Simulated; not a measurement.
# Sr4HfO: from a guess to a relaxed structure, part 3 of 3

Aim: relax a trial structure of Sr4HfO and see where it ends.

DFT PBE, scalar-relativistic, plane waves, PAW. The steps go on from the part before.

## 4. Full relaxation

The end of the coarse run is made exact in the group found at a tolerance of 0.06 Å and reduced to its primitive cell.

Input file input.yaml:

```yaml
crystal:
  lattice:
    - [0.0, 4.883854195, 4.883854195]
    - [4.883854195, 0.0, 4.883854195]
    - [4.883854195, 4.883854195, 0.0]
  atoms:
    - { symbol: Sr, position: [0.3741983245, 0.3741983245, 0.3741983245] }
    - { symbol: Sr, position: [0.3741983245, 0.8774050265, 0.3741983245] }
    - { symbol: Sr, position: [0.8774050265, 0.3741983245, 0.3741983245] }
    - { symbol: Sr, position: [0.3741983245, 0.3741983245, 0.8774050265] }
    - { symbol: Hf, position: [0.0, 0.0, 0.0] }
    - { symbol: O, position: [0.75, 0.75, 0.75] }
basis:
  ecutwfc: 420
kpoints:
  mp_grid: { grid: [8, 8, 8] }
hamiltonian:
  xc: pbe
scf:
  occupations: { method: gaussian, width: 0.1 }
output:
  forces: true
  stress: true
  eigenvalues: true
relax:
  adjacent_minimum: "off"
  f_tol: 0.01
  max_steps: 80
  cell: { stress_tol: 0.05 }
```

The run is started by

```console
$ dft run input.yaml --threads 1 --pin off --max-ram 2560MiB --backend cpu --events-out ev --progress --plain --runs-dir out
```

What it wrote:

```text
Warning: RAYON_NUM_THREADS=1 ignored (pool sized by the plan → 1); use --threads N
Engine: dft, x86_64-unknown-linux-gnu
Pseudopotentials: kind: paw
Pseudopotential: Sr, paw, valence charge 10, recommended cutoff 420 eV (normal), Sr.paw
Pseudopotential: Hf, paw, valence charge 26, recommended cutoff 420 eV (normal), Hf.paw
Pseudopotential: O, paw, valence charge 6, recommended cutoff 420 eV (normal), O.paw
Functional definition: PBE
  parameter kappa = 0.804
  parameter beta = 0.06672455060314922
  exchange = pbe_x(kappa = kappa, mu = beta*pi^2/3)
  correlation = pbe_c(beta = beta)
Crystal: 6 atoms, lattice volume = 232.980 Å³
Basis set: ecut = 420 eV, 4573 PW (Γ), exchange–correlation on 96×96×96 points (8 copies of the dense FFT grid, shifted against one another)
Bands: 44, of which v1, the nominal top of the filled ones, is band 36 counted from 1 (35 counted from 0)
Symmetry: 24 space group operations
Space group: F-43m (ITA 216), of the structure as read, at distance tolerance 6.2e-5 Å
k-points: 29 of 512 (time reversal used)
Non-local potential: Sr, projectors of the file, l = 0: 3, l = 1: 2, l = 2: 2
Non-local potential: Hf, projectors of the file, l = 0: 3, l = 1: 2, l = 2: 2, l = 3: 3
Non-local potential: O, projectors of the file, l = 0: 2, l = 1: 2, l = 2: 1
PAW form: soft (Blöchl's): semilocal exchange-correlation on the pseudo side does not see the compensation charge
PAW one-centre angular grid: Sr, 110 points (default); XC on 64 Gauss nodes
PAW one-centre angular grid: Hf, 590 points (default); XC on 64 Gauss nodes
PAW one-centre angular grid: O, 110 points (default); XC on 64 Gauss nodes
Initial density: superposition of atomic densities (neutral atoms: chi_scale 0, normalization atom), corrected by the library's trained network
Initial wavefunctions: pseudopotential atomic-orbital guess
Functional: x = pbe(κ = 0.804, μ = 0.2195149727645171), c = pbe(β = 0.06672455060314922)
SCF iter   1: F=—  HF=-30456.805269 eV  |F-HF|=—  |Δ(HF+E_count)|=         —  Δρ=1.30e-2  dr2=8.28e-1  ethr=1.77e-3  ⟨swp⟩=9.2  Hψ=5927  notcnv=0
preconditioner: auto → Kerker (q_TF=auto, 2.243 Å⁻¹)  [metal: Δε(μ)=0.028 eV  Ē_g=1.861 eV  σ=0.100 eV  W_gap=0.16  n_scr=58 (ndim 8)  ℏωp=9.7 eV  f_vac=0.000  D(μ)=11.23/eV (n_scr^D=112)]
SCF iter   2: F=—  HF=-30456.774319 eV  |F-HF|=—  |Δ(HF+E_count)|=   3.10e-2  Δρ=7.41e-3  dr2=2.58e-1  ethr=1.15e-3  ⟨swp⟩=1.4  Hψ=1529  notcnv=0  defer=3
SCF iter   3: F=—  HF=-30456.756565 eV  |F-HF|=—  |Δ(HF+E_count)|=   1.78e-2  Δρ=2.44e-3  dr2=3.57e-2  ethr=3.59e-4  ⟨swp⟩=2.0  Hψ=1372  notcnv=0  defer=7
SCF iter   4: F=—  HF=-30456.753249 eV  |F-HF|=—  |Δ(HF+E_count)|=   3.32e-3  Δρ=9.63e-4  dr2=3.11e-3  ethr=4.96e-5  ⟨swp⟩=2.0  Hψ=1685  notcnv=0  defer=9
SCF iter   5: F=—  HF=-30456.753127 eV  |F-HF|=—  |Δ(HF+E_count)|=   1.22e-4  Δρ=5.55e-4  dr2=1.58e-3  ethr=4.32e-6  ⟨swp⟩=2.4  Hψ=2206  notcnv=0  defer=9
SCF iter   6: F=—  HF=-30456.752638 eV  |F-HF|=—  |Δ(HF+E_count)|=   4.89e-4  Δρ=2.07e-4  dr2=2.13e-4  ethr=2.20e-6  ⟨swp⟩=2.0  Hψ=2300  notcnv=0  defer=9
SCF iter   7: F=—  HF=-30456.752667 eV  |F-HF|=—  |Δ(HF+E_count)|=   2.87e-5  Δρ=6.05e-5  dr2=1.53e-5  ethr=2.95e-7  ⟨swp⟩=2.0  Hψ=1502  notcnv=0  defer=9
SCF iter   8: F=—  HF=-30456.752505 eV  |F-HF|=—  |Δ(HF+E_count)|=   1.62e-4  Δρ=1.86e-5  dr2=1.27e-6  ethr=2.13e-8  ⟨swp⟩=2.6  Hψ=2084  notcnv=0  defer=31
SCF iter   9: F=—  HF=-30456.752505 eV  |F-HF|=—  |Δ(HF+E_count)|=   2.81e-8  Δρ=5.12e-6  dr2=1.59e-7  ethr=1.76e-9  ⟨swp⟩=2.0  Hψ=1717  notcnv=0  defer=31
SCF iter  10: F=-30456.752505 eV  HF=-30456.752505 eV  |F-HF|=4.21e-9  |Δ(HF+E_count)|=   2.21e-9  Δρ=1.49e-6  dr2=8.30e-9  ethr=1.39e-10  ⟨swp⟩=12.2  Hψ=5560  notcnv=0
SCF 1 converged in 10 iterations: F = -30456.752505 eV  dr2 = 8.30e-9
relax step   1: F+E_penalty+E_count = -30456.75250543 eV  Δ(F+E_penalty+E_count) = +0.000e0 eV  max|allowed force component| = 1.195e-2 eV/Å  Δτ_max = 0.0000 Å  P = +0.246 GPa  Ω = 232.980 Å³  (10 SCF iters, dr2 threshold 1.00e-7 eV, accepted)
Crystal: 6 atoms, lattice volume = 234.997 Å³
Basis set: ecut = 420 eV, 4621 PW (Γ), exchange–correlation on 96×96×96 points (8 copies of the dense FFT grid, shifted against one another)
Initial density: handed on by an earlier stage of this run
Initial wavefunctions: those handed on with the density
iter 1 solved again at ethr=6.40e-5 eV; its pass at ethr=3.10e-3 eV (dr2=4.60e-2 eV) is discarded
SCF iter   1: F=—  HF=-30456.757574 eV  |F-HF|=—  |Δ(HF+E_count)|=         —  Δρ=3.19e-3  dr2=4.67e-2  ethr=6.40e-5  ⟨swp⟩=1.1  Hψ=4551  notcnv=0
preconditioner: auto → Kerker (q_TF=auto, 2.240 Å⁻¹)  [metal: Δε(μ)=0.027 eV  Ē_g=1.923 eV  σ=0.100 eV  W_gap=0.15  n_scr=58 (ndim 8)  ℏωp=9.7 eV  f_vac=0.000  D(μ)=10.68/eV (n_scr^D=88)]
SCF iter   2: F=—  HF=-30456.754891 eV  |F-HF|=—  |Δ(HF+E_count)|=   2.68e-3  Δρ=1.12e-3  dr2=7.03e-3  ethr=6.40e-5  ⟨swp⟩=1.0  Hψ=1276  notcnv=0
SCF iter   3: F=—  HF=-30456.754411 eV  |F-HF|=—  |Δ(HF+E_count)|=   4.80e-4  Δρ=1.80e-4  dr2=1.26e-4  ethr=9.76e-6  ⟨swp⟩=1.9  Hψ=1327  notcnv=0
SCF iter   4: F=—  HF=-30456.754224 eV  |F-HF|=—  |Δ(HF+E_count)|=   1.87e-4  Δρ=6.13e-5  dr2=3.26e-5  ethr=1.75e-7  ⟨swp⟩=2.0  Hψ=1746  notcnv=0
SCF iter   5: F=—  HF=-30456.754221 eV  |F-HF|=—  |Δ(HF+E_count)|=   2.47e-6  Δρ=3.76e-5  dr2=5.60e-6  ethr=4.53e-8  ⟨swp⟩=2.1  Hψ=2301  notcnv=0
SCF iter   6: F=—  HF=-30456.754220 eV  |F-HF|=—  |Δ(HF+E_count)|=   1.56e-6  Δρ=1.72e-5  dr2=1.10e-6  ethr=7.78e-9  ⟨swp⟩=2.0  Hψ=2326  notcnv=0
SCF iter   7: F=-30456.754220 eV  HF=-30456.754220 eV  |F-HF|=3.38e-9  |Δ(HF+E_count)|=   4.13e-8  Δρ=4.65e-6  dr2=8.80e-8  ethr=2.09e-10  ⟨swp⟩=5.0  Hψ=5733  notcnv=0
SCF 2 converged in 7 iterations: F = -30456.754220 eV  dr2 = 8.80e-8
relax step   2: F+E_penalty+E_count = -30456.75421982 eV  Δ(F+E_penalty+E_count) = -1.714e-3 eV  max|allowed force component| = 1.038e-2 eV/Å  Δτ_max = 0.0032 Å  P = +0.138 GPa  Ω = 234.997 Å³  energy of the carried Pulay correction = -7.115e-4 eV  (7 SCF iters, dr2 threshold 1.51e-7 eV, accepted)
Crystal: 6 atoms, lattice volume = 238.219 Å³
Basis set: ecut = 420 eV, 4645 PW (Γ), exchange–correlation on 96×96×96 points (8 copies of the dense FFT grid, shifted against one another)
iter 1 solved again at ethr=1.57e-4 eV; its pass at ethr=3.10e-3 eV (dr2=1.13e-1 eV) is discarded
SCF iter   1: F=—  HF=-30456.762058 eV  |F-HF|=—  |Δ(HF+E_count)|=         —  Δρ=4.99e-3  dr2=1.16e-1  ethr=1.57e-4  ⟨swp⟩=1.1  Hψ=4654  notcnv=0
preconditioner: auto → Kerker (q_TF=auto, 2.235 Å⁻¹)  [metal: Δε(μ)=0.022 eV  Ē_g=1.915 eV  σ=0.100 eV  W_gap=0.12  n_scr=58 (ndim 8)  ℏωp=9.6 eV  f_vac=0.000  D(μ)=11.14/eV (n_scr^D=112)]
SCF iter   2: F=—  HF=-30456.755394 eV  |F-HF|=—  |Δ(HF+E_count)|=   6.66e-3  Δρ=1.75e-3  dr2=1.88e-2  ethr=1.57e-4  ⟨swp⟩=1.0  Hψ=1276  notcnv=0
SCF iter   3: F=—  HF=-30456.753972 eV  |F-HF|=—  |Δ(HF+E_count)|=   1.42e-3  Δρ=3.30e-4  dr2=5.36e-4  ethr=2.61e-5  ⟨swp⟩=1.9  Hψ=1330  notcnv=0
SCF iter   4: F=—  HF=-30456.753906 eV  |F-HF|=—  |Δ(HF+E_count)|=   6.54e-5  Δρ=1.14e-4  dr2=9.82e-5  ethr=7.44e-7  ⟨swp⟩=2.0  Hψ=1746  notcnv=0
SCF iter   5: F=—  HF=-30456.753915 eV  |F-HF|=—  |Δ(HF+E_count)|=   8.25e-6  Δρ=7.58e-5  dr2=2.93e-5  ethr=1.36e-7  ⟨swp⟩=2.2  Hψ=2238  notcnv=0
SCF iter   6: F=—  HF=-30456.753675 eV  |F-HF|=—  |Δ(HF+E_count)|=   2.40e-4  Δρ=3.90e-5  dr2=6.04e-6  ethr=4.07e-8  ⟨swp⟩=2.0  Hψ=2326  notcnv=0
SCF iter   7: F=—  HF=-30456.753675 eV  |F-HF|=—  |Δ(HF+E_count)|=   3.78e-7  Δρ=7.76e-6  dr2=2.01e-7  ethr=8.39e-9  ⟨swp⟩=2.0  Hψ=1726  notcnv=0
SCF iter   8: F=-30456.753675 eV  HF=-30456.753675 eV  |F-HF|=1.39e-8  |Δ(HF+E_count)|=   7.09e-8  Δρ=2.77e-6  dr2=3.16e-8  ethr=6.58e-11  ⟨swp⟩=7.9  Hψ=6046  notcnv=0
SCF 3 converged in 8 iterations: F = -30456.753675 eV  dr2 = 3.16e-8
relax step   3: F+E_penalty+E_count = -30456.75367539 eV  Δ(F+E_penalty+E_count) = +5.444e-4 eV  max|allowed force component| = 3.079e-2 eV/Å  Δτ_max = 0.0040 Å  P = -0.049 GPa  Ω = 238.219 Å³  energy of the carried Pulay correction = -1.835e-3 eV  (8 SCF iters, dr2 threshold 4.74e-8 eV, accepted)
Crystal: 6 atoms, lattice volume = 237.559 Å³
iter 1 solved again at ethr=7.95e-6 eV; its pass at ethr=3.10e-3 eV (dr2=5.73e-3 eV) is discarded
SCF iter   1: F=—  HF=-30456.755072 eV  |F-HF|=—  |Δ(HF+E_count)|=         —  Δρ=1.10e-3  dr2=6.12e-3  ethr=7.95e-6  ⟨swp⟩=2.0  Hψ=4911  notcnv=0
preconditioner: auto → Kerker (q_TF=auto, 2.236 Å⁻¹)  [metal: Δε(μ)=0.026 eV  Ē_g=1.888 eV  σ=0.100 eV  W_gap=0.15  n_scr=58 (ndim 8)  ℏωp=9.6 eV  f_vac=0.000  D(μ)=10.69/eV (n_scr^D=88)]
SCF iter   2: F=—  HF=-30456.754721 eV  |F-HF|=—  |Δ(HF+E_count)|=   3.51e-4  Δρ=4.39e-4  dr2=1.31e-3  ethr=7.95e-6  ⟨swp⟩=1.0  Hψ=1276  notcnv=0
SCF iter   3: F=—  HF=-30456.754587 eV  |F-HF|=—  |Δ(HF+E_count)|=   1.33e-4  Δρ=5.99e-5  dr2=2.76e-5  ethr=1.82e-6  ⟨swp⟩=2.0  Hψ=1425  notcnv=0
SCF iter   4: F=—  HF=-30456.754389 eV  |F-HF|=—  |Δ(HF+E_count)|=   1.99e-4  Δρ=2.17e-5  dr2=3.11e-6  ethr=3.83e-8  ⟨swp⟩=2.1  Hψ=1846  notcnv=0
SCF iter   5: F=—  HF=-30456.754390 eV  |F-HF|=—  |Δ(HF+E_count)|=   8.64e-7  Δρ=1.89e-5  dr2=1.58e-6  ethr=4.32e-9  ⟨swp⟩=2.2  Hψ=2318  notcnv=0
SCF iter   6: F=—  HF=-30456.754388 eV  |F-HF|=—  |Δ(HF+E_count)|=   1.12e-6  Δρ=6.80e-6  dr2=1.61e-7  ethr=2.19e-9  ⟨swp⟩=2.0  Hψ=2327  notcnv=0
SCF iter   7: F=-30456.754388 eV  HF=-30456.754388 eV  |F-HF|=1.64e-10  |Δ(HF+E_count)|=   1.51e-8  Δρ=2.07e-6  dr2=1.51e-8  ethr=8.23e-11  ⟨swp⟩=6.3  Hψ=5099  notcnv=0
SCF 4 converged in 7 iterations: F = -30456.754388 eV  dr2 = 1.51e-8
relax step   4: F+E_penalty+E_count = -30456.75438848 eV  Δ(F+E_penalty+E_count) = -7.131e-4 eV  max|allowed force component| = 2.816e-3 eV/Å  Δτ_max = 0.0038 Å  P = -0.005 GPa  Ω = 237.559 Å³  energy of the carried Pulay correction = -1.606e-3 eV  (7 SCF iters, dr2 threshold 5.93e-8 eV, accepted)
Initial wavefunctions: pseudopotential atomic-orbital guess (no wavefunctions were taken with the density)
iter 1 solved again at ethr=2.51e-5 eV; its pass at ethr=3.10e-3 eV (dr2=1.81e-2 eV) is discarded
SCF iter   1: F=—  HF=-30456.756238 eV  |F-HF|=—  |Δ(HF+E_count)|=         —  Δρ=6.74e-5  dr2=3.03e-6  ethr=2.51e-5  ⟨swp⟩=3.3  Hψ=8490  notcnv=0
eigensolver tolerance schedule: the retry pair's looser diagonalisation over-reported the residual by 5974.48 of it (diagonalisation noise at an unbounded share of the residual, at the tolerance the schedule requests for it); recorded, not acted on — ethr = c·dr2/N_el stays at c = 1.0e-1
preconditioner: auto → Kerker (q_TF=auto, 2.236 Å⁻¹)  [metal: Δε(μ)=0.026 eV  Ē_g=1.893 eV  σ=0.100 eV  W_gap=0.15  n_scr=58 (ndim 8)  ℏωp=9.6 eV  f_vac=0.000  D(μ)=10.77/eV (n_scr^D=112)]
SCF iter   2: F=—  HF=-30456.756154 eV  |F-HF|=—  |Δ(HF+E_count)|=   8.41e-5  Δρ=3.19e-5  dr2=3.99e-7  ethr=4.21e-9  ⟨swp⟩=3.8  Hψ=3565  notcnv=0
SCF iter   3: F=—  HF=-30456.756167 eV  |F-HF|=—  |Δ(HF+E_count)|=   1.31e-5  Δρ=9.50e-6  dr2=3.40e-8  ethr=5.55e-10  ⟨swp⟩=2.0  Hψ=2147  notcnv=0
SCF iter   4: F=—  HF=-30456.756168 eV  |F-HF|=—  |Δ(HF+E_count)|=   1.29e-6  Δρ=2.70e-6  dr2=6.39e-9  ethr=4.72e-11  ⟨swp⟩=2.0  Hψ=2342  notcnv=0
SCF iter   5: F=—  HF=-30456.756168 eV  |F-HF|=—  |Δ(HF+E_count)|=   6.83e-8  Δρ=1.02e-6  dr2=1.62e-9  ethr=8.87e-12  ⟨swp⟩=2.0  Hψ=1730  notcnv=0
SCF iter   6: F=—  HF=-30456.756168 eV  |F-HF|=—  |Δ(HF+E_count)|=   6.77e-9  Δρ=2.97e-7  dr2=4.02e-10  ethr=2.26e-12  ⟨swp⟩=2.0  Hψ=1736  notcnv=0
SCF iter   7: F=-30456.756168 eV  HF=-30456.756168 eV  |F-HF|=4.37e-11  |Δ(HF+E_count)|=  2.29e-10  Δρ=9.48e-8  dr2=5.57e-11  ethr=1.00e-12  ⟨swp⟩=5.4  Hψ=5750  notcnv=0
SCF 5 converged in 7 iterations: F = -30456.756168 eV  dr2 = 5.57e-11
relax step   5: F+E_penalty+E_count = -30456.75616850 eV  Δ(F+E_penalty+E_count) = -1.780e-3 eV  max|allowed force component| = 2.814e-3 eV/Å  Δτ_max = 0.0000 Å  P = +0.008 GPa  Ω = 237.559 Å³  stress off target by 7.62e-3 GPa  SCF on the basis re-selected at this cell (its energy is not comparable with the rows above)  (7 SCF iters)
basis re-selected at this cell: Δ(F+E_penalty+E_count) = -1.780e-3 eV, ΔP = +0.012 GPa vs the last step (what re-selecting the basis moved, of the pressure what is left beyond the Pulay correction that the steps carried, after the strain that the cell walked since its last selection, with what the two solves' SCF thresholds leave and, on support functions, any second-order correction that the steps lacked; it is no measure of the basis error at this ecutwfc). This SCF's stress stands 7.62e-3 GPa from its target on what of the cell is left free (relax.cell.stress_tol is 5.00e-2 GPa) and its largest allowed force component is 2.81e-3 eV/Å (relax.f_tol is 1.00e-2 eV/Å): within both
SCF converged after 7 iterations
Free energy (F): -30456.756168 eV
Harris-Foulkes:  -30456.756168 eV  (|F-HF|=4.37e-11)
Internal energy: -30456.702333 eV  (E = F + TS)
E sigma→0 (E₀):  -30456.729251 eV
Entropy (-TS):   -0.053835 eV (-8.973 meV/atom)
Fermi energy:    6.308506 eV
--- Per-component energies (eV) ---
  E_band       = -828.962215
  E_kinetic    = 1560.368908
  E_local      = -11209.058456  (includes V_loc(G=0)·N_el)
  E_nonlocal   = -386.096217
  E_hartree    = 4485.074855
  E_xc         = -1056.621442
  E_vxc        = -994.332833  (∫ρ·V_xc dr)
  E_paw        = -17860.994507  (= ΣΔE_a)
  E_vpaw       = 1230.005054  (= ΣTr[D̂ρ^β])
  E_aug_tail   = 0.002226  (compensation charges beyond the density's cutoff)
  E_ewald      = -5989.377701
  E_smearing   = -0.053835  (= −TS)
  E_closure    = -0.000000  (closes the sum)
  Σ components = -30456.756168   (vs F -30456.756168, Δ=0.00e0)
--- Forces (eV/Å), atoms counted from 1 ---
  atom   1  Sr     0.00281434     0.00281434     0.00281434
  atom   2  Sr    -0.00281434     0.00281434    -0.00281434
  atom   3  Sr     0.00281434    -0.00281434    -0.00281434
  atom   4  Sr    -0.00281434    -0.00281434     0.00281434
  atom   5  Hf     0.00000000    -0.00000000    -0.00000000
  atom   6  O     -0.00000000     0.00000000     0.00000000
  max |Σ_I F_I| component: 1.83e-16 eV/Å
--- Stress (GPa, compression-positive) ---
        0.007625      -0.000000      -0.000000
       -0.000000       0.007625      -0.000000
       -0.000000       0.000000       0.007625
  P = ⅓ Tr σ = 0.0076 GPa (0.076 kbar)
--- Band table (eV; the first three rows and the last of 29) ---
  k-point 0: bands = ["-57.2670", "-29.9094", "-29.7838", "-29.7838", "-29.7838", "-25.8155", "-25.8155", "-25.8155", "-12.6758", "-12.1457", "-12.1457", "-12.1457", "-11.9815", "-11.9815", "-11.6072", "-11.6072", "-11.6072", "-11.5141", "-11.5141", "-11.5141", "-8.9592", "-7.2451", "-7.2451", "-7.2451", "-7.2340", "-7.2340", "-7.2340", "-7.2194", "2.6358", "4.7161", "5.1122", "5.1122", "5.1122", "5.9264", "5.9264", "5.9264", "6.6160", "6.6160", "6.7673", "6.7673", "6.7673", "7.4812", "7.4812", "7.4812"]
  k-point 1: bands = ["-57.2670", "-29.9060", "-29.7875", "-29.7839", "-29.7839", "-25.8155", "-25.8155", "-25.8155", "-12.6509", "-12.1397", "-12.1342", "-12.1342", "-11.9759", "-11.9759", "-11.6216", "-11.6216", "-11.6072", "-11.5524", "-11.5189", "-11.5189", "-8.9590", "-7.2451", "-7.2451", "-7.2451", "-7.2340", "-7.2340", "-7.2340", "-7.2194", "2.7123", "4.7296", "5.1221", "5.1221", "5.1438", "5.9393", "5.9393", "5.9404", "6.5428", "6.5428", "6.6384", "6.8957", "6.8957", "7.4608", "7.5119", "7.5119"]
  k-point 2: bands = ["-57.2670", "-29.8966", "-29.7972", "-29.7839", "-29.7839", "-25.8155", "-25.8155", "-25.8154", "-12.5862", "-12.1171", "-12.1072", "-12.1072", "-11.9541", "-11.9541", "-11.6676", "-11.6676", "-11.6576", "-11.6071", "-11.5267", "-11.5267", "-8.9583", "-7.2451", "-7.2451", "-7.2451", "-7.2340", "-7.2340", "-7.2340", "-7.2194", "2.9253", "4.6885", "5.1431", "5.1431", "5.2053", "5.9711", "5.9711", "6.0414", "6.4517", "6.4769", "6.4769", "7.1128", "7.1128", "7.4047", "7.5783", "7.5783"]
  k-point 28: bands = ["-57.2670", "-29.8517", "-29.8428", "-29.7840", "-29.7839", "-25.8155", "-25.8155", "-25.8154", "-12.2736", "-12.2409", "-12.0079", "-11.9951", "-11.8816", "-11.8570", "-11.8534", "-11.8455", "-11.6902", "-11.6897", "-11.6049", "-11.6045", "-8.9570", "-7.2451", "-7.2451", "-7.2451", "-7.2340", "-7.2340", "-7.2340", "-7.2194", "3.6945", "4.5696", "4.6928", "5.4469", "5.4756", "5.7286", "6.0992", "6.3820", "6.4044", "6.4077", "6.6041", "7.0708", "7.3705", "7.4221", "7.7295", "7.7562"]
--- Relaxed structure (4 steps of the walk, 4 accepted, 1 SCFs on fresh bases) ---
  F+E_penalty+E_count = -30456.75616850 eV   max|allowed force component| = 2.814e-3 eV/Å   (the final SCF, on the basis selected at the relaxed cell)
  cell:  # Å, volume = 237.5588 Å³
    - [3.6941447238493013e-34, 4.915643745789151, 4.915643745789151]
    - [4.915643745789151, -2.4330401457076438e-33, 4.915643745789151]
    - [4.915643745789151, 4.915643745789151, -7.388289447698608e-34]
  atoms:
    - { symbol: Sr, position: [0.3740241417213249, 0.3740241417213249, 0.3740241417213249] }
    - { symbol: Sr, position: [0.3740241417213249, 0.8779275748360255, 0.3740241417213248] }
    - { symbol: Sr, position: [0.8779275748360255, 0.3740241417213249, 0.3740241417213248] }
    - { symbol: Sr, position: [0.3740241417213249, 0.3740241417213249, 0.8779275748360255] }
    - { symbol: Hf, position: [3.69995407041264e-20, 1.4799816281649754e-20, -2.219972442247558e-20] }
    - { symbol: O, position: [0.75, 0.75, 0.75] }
```

Run time: 2.9 min. Hardware: 1 thread of Intel Xeon at 2.70GHz, shared host; peak memory 0.61 GiB.

The steps of the relaxation:

| step | E - E(step 1) (eV/cell) | largest force component (eV/Å) | pressure (GPa) | volume (Å³) |
| --- | --- | --- | --- | --- |
| 1 | 0.0000 | 0.0120 | 0.25 | 232.98 |
| 2 | -0.0017 | 0.0104 | 0.14 | 235.00 |
| 3 | -0.0012 | 0.0308 | -0.05 | 238.22 |
| 4 | -0.0019 | 0.0028 | 0.00 | 237.56 |
| 5 | -0.0037 | 0.0028 | 0.01 | 237.56 |

Step 1 is the start. Step 5 repeats the geometry before it on a plane-wave basis chosen anew for that cell, so its energy need not be comparable with the rows above.

Lengths and angles in the start's conventional setting:

|  | before | after | change |
| --- | --- | --- | --- |
| a (Å) | 9.768 | 9.831 | +0.7 % |
| b (Å) | 9.768 | 9.831 | +0.7 % |
| c (Å) | 9.768 | 9.831 | +0.7 % |
| volume (Å³/atom) | 38.83 | 39.59 | +2.0 % |
| shortest distance (Å) | 3.431 | 3.449 | +0.5 % |
| space group (0.01 Å) | F-43m | F-43m | same |

The run keeps the 24 symmetry operations of the start, so it could not have lowered the symmetry.

## 5. What came out

The summary covers parts 1 to 3. Changes of volume or cell count from the first structure of part 1.

| quantity | value |
| --- | --- |
| symmetry at the end (tolerance 0.05 Å) | space group F-43m (No. 216) |
| conventional cell | a = 9.831 Å, b = 9.831 Å, c = 9.831 Å, α = 90.00°, β = 90.00°, γ = 90.00° |
| volume | 39.59 Å³/atom |
| energy over the elements (uncorrected; H, N, O, F and Cl as molecules) | +1.08 eV/atom |
| gap on the mesh | none (metal) |

In words: The space group F-43m (No. 216) is kept, and the volume per atom grows by 43.6 % from the first guess. The formation energy is positive, so the separate elements lie lower. No finished test with a distortion of lower symmetry is shown, so the end may be a saddle point. The runs treat Hf without spin-orbit coupling.
